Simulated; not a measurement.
# Mg: energies, forces and stress near the listed structure

Aim: see how energy, forces, stress and gap of Mg answer to further strains and shifts, swapped elements, distortions that keep the symmetry, other functionals. Nothing is relaxed unless a step says so.

Computed with an electronic-structure code (DFT PBE, scalar-relativistic, plane waves, PAW, unless a step's input says otherwise).

## (1) The system as given

Symmetry: P6/mmm, No. 191, hexagonal system. The conventional cell has a = 3.050 Å, b = 3.050 Å, c = 3.045 Å, α = 90.00°, β = 90.00°, γ = 120.00°. Mg (site symmetry 6/mmm) has 8 Mg at 3.04 to 3.05 Å as nearest neighbours.

Coordinates:

```
Mg
1.0
     3.05030    0.00000    0.00000
    -1.52515    2.64164    0.00000
     0.00000    0.00000    3.04484
Mg
1
Direct
  0.00000 0.00000 0.00000
```

The structure comes from the Materials Project (structure only).

## (2) Functional and cell changed: r2SCAN

What differs from the listed cell: strain xx, yy, zz, yz, xz, xy = +1.1, +1.1, -7.9, +0.0, +0.0, +0.0 %.

input.yaml

```yaml
crystal:
  lattice:
    - [3.0838836013, 0.0, 0.0]
    - [-1.5419418007, 2.6707215411, 0.0]
    - [0.0, 0.0, 2.8043258503]
  atoms:
    - { symbol: Mg, position: [0.0, 0.0, 0.0] }
basis:
  ecutwfc: 500
kpoints:
  mp_grid: { grid: [15, 15, 14] }
hamiltonian:
  xc: r2scan
scf:
  occupations: { method: gaussian, width: 0.1 }
output:
  forces: true
  stress: true
  eigenvalues: true
  populations: true
```

Started as:

```console
> dft run input.yaml --threads 1 --pin off --max-ram 1331MiB --backend cpu --events-out ev --progress --plain --runs-dir out
```

Log, cut to the lines that bear on the results:

```text
Warning: RAYON_NUM_THREADS=1 ignored (pool sized by the plan → 1); use --threads N
[...]
Pseudopotentials: kind: paw
Pseudopotential: Mg, paw, valence charge 10, recommended cutoff 500 eV (meta_gga), Mg.paw
Functional definition: r2SCAN
[...]
Crystal: 1 atoms, lattice volume = 23.097 Å³
Basis set: ecut = 500 eV, 599 PW (Γ), exchange–correlation on 96×96×96 points (64 copies of the dense FFT grid, shifted against one another)
Bands: 9, of which v1, the nominal top of the filled ones, is band 5 counted from 1 (4 counted from 0)
Symmetry: 24 space group operations
Space group: P6/mmm (ITA 191), of the structure as read, at distance tolerance 2.8e-5 Å
k-points: 216 of 3150
[...]
SCF iter   1: F=—  HF=-1926.083657 eV  |F-HF|=—  |Δ(HF+E_count)|=         —  Δρ=7.18e-3  dr2=3.94e-3  dr2_τ=2.71e-4  ethr=1.77e-3  ⟨swp⟩=5.8  Hψ=14299  notcnv=0
[...]
SCF iter   6: F=-1926.087473 eV  HF=-1926.087473 eV  |F-HF|=2.84e-11  |Δ(HF+E_count)|=   3.46e-9  Δρ=2.67e-7  dr2=4.18e-12  dr2_τ=5.09e-13  ethr=1.19e-11  ⟨swp⟩=1.9  Hψ=6255  notcnv=0
[...]
SCF converged after 6 iterations
Free energy (F): -1926.087473 eV
[...]
E sigma→0 (E₀):  -1926.086127 eV
Entropy (-TS):   -0.002691 eV (-2.691 meV/atom)
Fermi energy:    5.627480 eV
[...]
--- Forces (eV/Å), atoms counted from 1 ---
  atom   1  Mg    -0.00000000     0.00000000    -0.00000000
[...]
--- Stress (GPa, compression-positive) ---
       -0.451496       0.000000      -0.000000
       -0.000000      -0.451496      -0.000000
       -0.000000      -0.000000       8.194679
  P = ⅓ Tr σ = 2.4306 GPa (24.306 kbar)
--- Band table (eV; the first three rows and the last of 216) ---
  k-point 0: bands = ["-73.5079", "-38.5923", "-38.5772", "-38.5772", "-1.7798", "15.4126", "17.8700", "18.3667", "18.3667"]
[...]
--- Löwdin populations: 1 site ---
  site symbol       q [e]
     0     Mg      9.4545
  spilling = 0.054553 (of n_electrons = 10.000000)
```

Run time: 12 s. Hardware: 1 thread of an x86-64 CPU, shared host; peak memory 0.39 GiB.

Site by site:

```
atom  Löwdin electrons
 Mg1              9.45
```

The Löwdin counts miss 0.55 of the 10 electrons, which the atomic orbitals do not span, so they are no charges.

## (3) A change within the space group

The change: strain xx, yy, zz, yz, xz, xy = -0.7, -0.7, -9.7, +0.0, +0.0, +0.0 %.

input.yaml

```yaml
crystal:
  lattice:
    - [3.0288561929, 0.0, 0.0]
    - [-1.5144280965, 2.6230664075, 0.0]
    - [0.0, 0.0, 2.7493969806]
  atoms:
    - { symbol: Mg, position: [0.0, 0.0, 0.0] }
basis:
  ecutwfc: 420
kpoints:
  mp_grid: { grid: [15, 15, 14] }
hamiltonian:
  xc: pbe
scf:
  occupations: { method: gaussian, width: 0.1 }
output:
  forces: true
  stress: true
  eigenvalues: true
  populations: true
```

Started as:

```console
> dft run input.yaml --threads 1 --pin off --max-ram 1331MiB --backend cpu --events-out ev --progress --plain --runs-dir out
```

Log, cut to the lines that bear on the results:

```text
Warning: RAYON_NUM_THREADS=1 ignored (pool sized by the plan → 1); use --threads N
[...]
[... 1 set-up line as earlier in the session ...]
Pseudopotential: Mg, paw, valence charge 10, recommended cutoff 420 eV (normal), Mg.paw
Functional definition: PBE
[...]
Crystal: 1 atoms, lattice volume = 21.844 Å³
Basis set: ecut = 420 eV, 417 PW (Γ), exchange–correlation on 48×48×40 points (8 copies of the dense FFT grid, shifted against one another)
Bands: 9, of which v1, the nominal top of the filled ones, is band 5 counted from 1 (4 counted from 0)
[... 2 set-up lines as earlier in the session ...]
k-points: 216 of 3150
[...]
SCF iter   1: F=—  HF=-1923.486956 eV  |F-HF|=—  |Δ(HF+E_count)|=         —  Δρ=1.00e-3  dr2=2.44e-4  ethr=1.77e-3  ⟨swp⟩=5.7  Hψ=13860  notcnv=0
[...]
SCF iter   6: F=-1923.487055 eV  HF=-1923.487055 eV  |F-HF|=6.55e-11  |Δ(HF+E_count)|=   8.23e-9  Δρ=5.61e-7  dr2=3.51e-11  ethr=6.45e-10  ⟨swp⟩=2.3  Hψ=6942  notcnv=0
[...]
SCF converged after 6 iterations
Free energy (F): -1923.487055 eV
[...]
E sigma→0 (E₀):  -1923.485671 eV
Entropy (-TS):   -0.002768 eV (-2.768 meV/atom)
Fermi energy:    6.086910 eV
[...]
--- Forces (eV/Å), atoms counted from 1 ---
  atom   1  Mg     0.00000000    -0.00000000     0.00000000
[...]
--- Stress (GPa, compression-positive) ---
        2.508066      -0.000000       0.000000
        0.000000       2.508066       0.000000
        0.000000       0.000000      11.839050
  P = ⅓ Tr σ = 5.6184 GPa (56.184 kbar)
--- Band table (eV; the first three rows and the last of 216) ---
  k-point 0: bands = ["-69.9678", "-36.7021", "-36.6887", "-36.6887", "-1.0861", "15.5239", "17.9427", "18.3412", "18.3412"]
[...]
--- Löwdin populations: 1 site ---
  site symbol       q [e]
     0     Mg      9.4855
  spilling = 0.051446 (of n_electrons = 10.000000)
```

It took 6.4 s on 1 thread of an x86-64 CPU, shared host; peak memory 0.32 GiB.

By site:

```
atom  Löwdin electrons
 Mg1              9.49
```

The Löwdin counts miss 0.51 of the 10 electrons, which the atomic orbitals do not span, so they are no charges.

## (4) A distortion that keeps the symmetry

What differs from the listed cell: strain xx, yy, zz, yz, xz, xy = +1.7, +1.7, -7.3, +0.0, +0.0, +0.0 %.

input.yaml

```yaml
crystal:
  lattice:
    - [3.1007822622, 0.0, 0.0]
    - [-1.5503911311, 2.6853562107, 0.0]
    - [0.0, 0.0, 2.8211942505]
  atoms:
    - { symbol: Mg, position: [0.0, 0.0, 0.0] }
basis:
  ecutwfc: 420
kpoints:
  mp_grid: { grid: [15, 15, 14] }
hamiltonian:
  xc: pbe
scf:
  occupations: { method: gaussian, width: 0.1 }
output:
  forces: true
  stress: true
  eigenvalues: true
```

Started as:

```console
> dft run input.yaml --threads 1 --pin off --max-ram 1331MiB --backend cpu --events-out ev --progress --plain --runs-dir out
```

Log, cut to the lines that bear on the results:

```text
Warning: RAYON_NUM_THREADS=1 ignored (pool sized by the plan → 1); use --threads N
[...]
[... 3 set-up lines as earlier in the session ...]
[...]
Crystal: 1 atoms, lattice volume = 23.491 Å³
Basis set: ecut = 420 eV, 453 PW (Γ), exchange–correlation on 48×48×40 points (8 copies of the dense FFT grid, shifted against one another)
Bands: 9, of which v1, the nominal top of the filled ones, is band 5 counted from 1 (4 counted from 0)
[... 1 set-up line as earlier in the session ...]
Space group: P6/mmm (ITA 191), of the structure as read, at distance tolerance 2.9e-5 Å
k-points: 216 of 3150
[...]
SCF iter   1: F=—  HF=-1923.530268 eV  |F-HF|=—  |Δ(HF+E_count)|=         —  Δρ=8.35e-4  dr2=1.78e-4  ethr=1.77e-3  ⟨swp⟩=5.7  Hψ=13886  notcnv=0
[...]
SCF iter   6: F=-1923.530372 eV  HF=-1923.530372 eV  |F-HF|=2.77e-8  |Δ(HF+E_count)|=   1.78e-7  Δρ=1.45e-5  dr2=3.85e-8  ethr=1.00e-9  ⟨swp⟩=2.6  Hψ=7307  notcnv=0
[...]
SCF converged after 6 iterations
Free energy (F): -1923.530372 eV
[...]
E sigma→0 (E₀):  -1923.529109 eV
Entropy (-TS):   -0.002527 eV (-2.527 meV/atom)
Fermi energy:    5.469969 eV
[...]
--- Forces (eV/Å), atoms counted from 1 ---
  atom   1  Mg     0.00000000     0.00000000     0.00000000
[...]
--- Stress (GPa, compression-positive) ---
       -0.009611       0.000000       0.000000
       -0.000000      -0.009611       0.000000
        0.000000       0.000000       7.834824
  P = ⅓ Tr σ = 2.6052 GPa (26.052 kbar)
--- Band table (eV; the first three rows and the last of 216) ---
  k-point 0: bands = ["-70.6435", "-37.3843", "-37.3722", "-37.3722", "-1.3822", "14.5873", "16.6660", "17.3285", "17.3285"]
[...]
```

Wall time 5 s (1 thread of an x86-64 CPU, shared host); peak memory 0.32 GiB.

## (5) A change within the space group

Against the listed cell: strain xx, yy, zz, yz, xz, xy = -3.7, -3.7, -2.2, +0.0, +0.0, +0.0 %.

input.yaml

```yaml
crystal:
  lattice:
    - [2.9382927918, 0.0, 0.0]
    - [-1.469146396, 2.5446362015, 0.0]
    - [0.0, 0.0, 2.978703698]
  atoms:
    - { symbol: Mg, position: [0.0, 0.0, 0.0] }
basis:
  ecutwfc: 420
kpoints:
  mp_grid: { grid: [15, 15, 12] }
hamiltonian:
  xc: pbe
scf:
  occupations: { method: gaussian, width: 0.1 }
output:
  forces: true
  stress: true
  eigenvalues: true
```

Started as:

```console
> dft run input.yaml --threads 1 --pin off --max-ram 1331MiB --backend cpu --events-out ev --progress --plain --runs-dir out
```

Log, cut to the lines that bear on the results:

```text
Warning: RAYON_NUM_THREADS=1 ignored (pool sized by the plan → 1); use --threads N
[...]
[... 3 set-up lines as earlier in the session ...]
[...]
Crystal: 1 atoms, lattice volume = 22.271 Å³
Basis set: ecut = 420 eV, 405 PW (Γ), exchange–correlation on 40×40×40 points (8 copies of the dense FFT grid, shifted against one another)
Bands: 9, of which v1, the nominal top of the filled ones, is band 5 counted from 1 (4 counted from 0)
[... 2 set-up lines as earlier in the session ...]
k-points: 189 of 2700
[...]
SCF iter   1: F=—  HF=-1923.526531 eV  |F-HF|=—  |Δ(HF+E_count)|=         —  Δρ=1.54e-3  dr2=7.53e-4  ethr=1.77e-3  ⟨swp⟩=5.7  Hψ=12105  notcnv=0
[...]
SCF iter   6: F=-1923.526637 eV  HF=-1923.526637 eV  |F-HF|=2.64e-11  |Δ(HF+E_count)|=   9.89e-9  Δρ=1.72e-6  dr2=5.70e-10  ethr=1.23e-10  ⟨swp⟩=2.3  Hψ=5544  notcnv=0
[...]
SCF converged after 6 iterations
Free energy (F): -1923.526637 eV
[...]
E sigma→0 (E₀):  -1923.525466 eV
Entropy (-TS):   -0.002342 eV (-2.342 meV/atom)
Fermi energy:    5.852073 eV
[...]
--- Forces (eV/Å), atoms counted from 1 ---
  atom   1  Mg     0.00000000    -0.00000000     0.00000000
[...]
--- Stress (GPa, compression-positive) ---
        6.490125       0.000000       0.000000
       -0.000000       6.490125       0.000000
        0.000000       0.000000       2.836998
  P = ⅓ Tr σ = 5.2724 GPa (52.724 kbar)
--- Band table (eV; the first three rows and the last of 189) ---
  k-point 0: bands = ["-70.1007", "-36.8530", "-36.8157", "-36.8157", "-1.1782", "14.0168", "14.8955", "19.2140", "19.2140"]
[...]
```

Wall time 4.5 s (1 thread of an x86-64 CPU, shared host); peak memory 0.31 GiB.

## (6) A distortion that keeps the symmetry

The change: strain xx, yy, zz, yz, xz, xy = +0.3, +0.3, -5.7, +0.0, +0.0, +0.0 %.

input.yaml

```yaml
crystal:
  lattice:
    - [3.0606708198, 0.0, 0.0]
    - [-1.53033541, 2.6506186826, 0.0]
    - [0.0, 0.0, 2.8724997635]
  atoms:
    - { symbol: Mg, position: [0.0, 0.0, 0.0] }
basis:
  ecutwfc: 420
kpoints:
  mp_grid: { grid: [15, 15, 14] }
hamiltonian:
  xc: pbe
scf:
  occupations: { method: gaussian, width: 0.1 }
output:
  forces: true
  stress: true
  eigenvalues: true
```

Started as:

```console
> dft run input.yaml --threads 1 --pin off --max-ram 1331MiB --backend cpu --events-out ev --progress --plain --runs-dir out
```

Log, cut to the lines that bear on the results:

```text
Warning: RAYON_NUM_THREADS=1 ignored (pool sized by the plan → 1); use --threads N
[...]
[... 3 set-up lines as earlier in the session ...]
[...]
Crystal: 1 atoms, lattice volume = 23.304 Å³
Basis set: ecut = 420 eV, 429 PW (Γ), exchange–correlation on 48×48×40 points (8 copies of the dense FFT grid, shifted against one another)
Bands: 9, of which v1, the nominal top of the filled ones, is band 5 counted from 1 (4 counted from 0)
[... 2 set-up lines as earlier in the session ...]
k-points: 216 of 3150
[...]
SCF iter   1: F=—  HF=-1923.545421 eV  |F-HF|=—  |Δ(HF+E_count)|=         —  Δρ=9.46e-4  dr2=2.50e-4  ethr=1.77e-3  ⟨swp⟩=5.7  Hψ=13860  notcnv=0
[...]
SCF iter   6: F=-1923.545523 eV  HF=-1923.545523 eV  |F-HF|=1.04e-8  |Δ(HF+E_count)|=   7.71e-8  Δρ=8.71e-6  dr2=1.21e-8  ethr=1.00e-9  ⟨swp⟩=5.0  Hψ=8709  notcnv=0
[...]
SCF converged after 6 iterations
Free energy (F): -1923.545523 eV
[...]
E sigma→0 (E₀):  -1923.544244 eV
Entropy (-TS):   -0.002558 eV (-2.558 meV/atom)
Fermi energy:    5.537776 eV
[...]
--- Forces (eV/Å), atoms counted from 1 ---
  atom   1  Mg     0.00000000     0.00000000     0.00000000
[...]
--- Stress (GPa, compression-positive) ---
        1.323125       0.000000       0.000000
        0.000000       1.323125       0.000000
        0.000000       0.000000       5.867671
  P = ⅓ Tr σ = 2.8380 GPa (28.380 kbar)
--- Band table (eV; the first three rows and the last of 216) ---
  k-point 0: bands = ["-70.5568", "-37.3026", "-37.2830", "-37.2830", "-1.3529", "14.3824", "16.0197", "17.7526", "17.7526"]
[...]
```

It took 5.2 s on 1 thread of an x86-64 CPU, shared host; peak memory 0.32 GiB.

(Continued in part 2 of 2.)
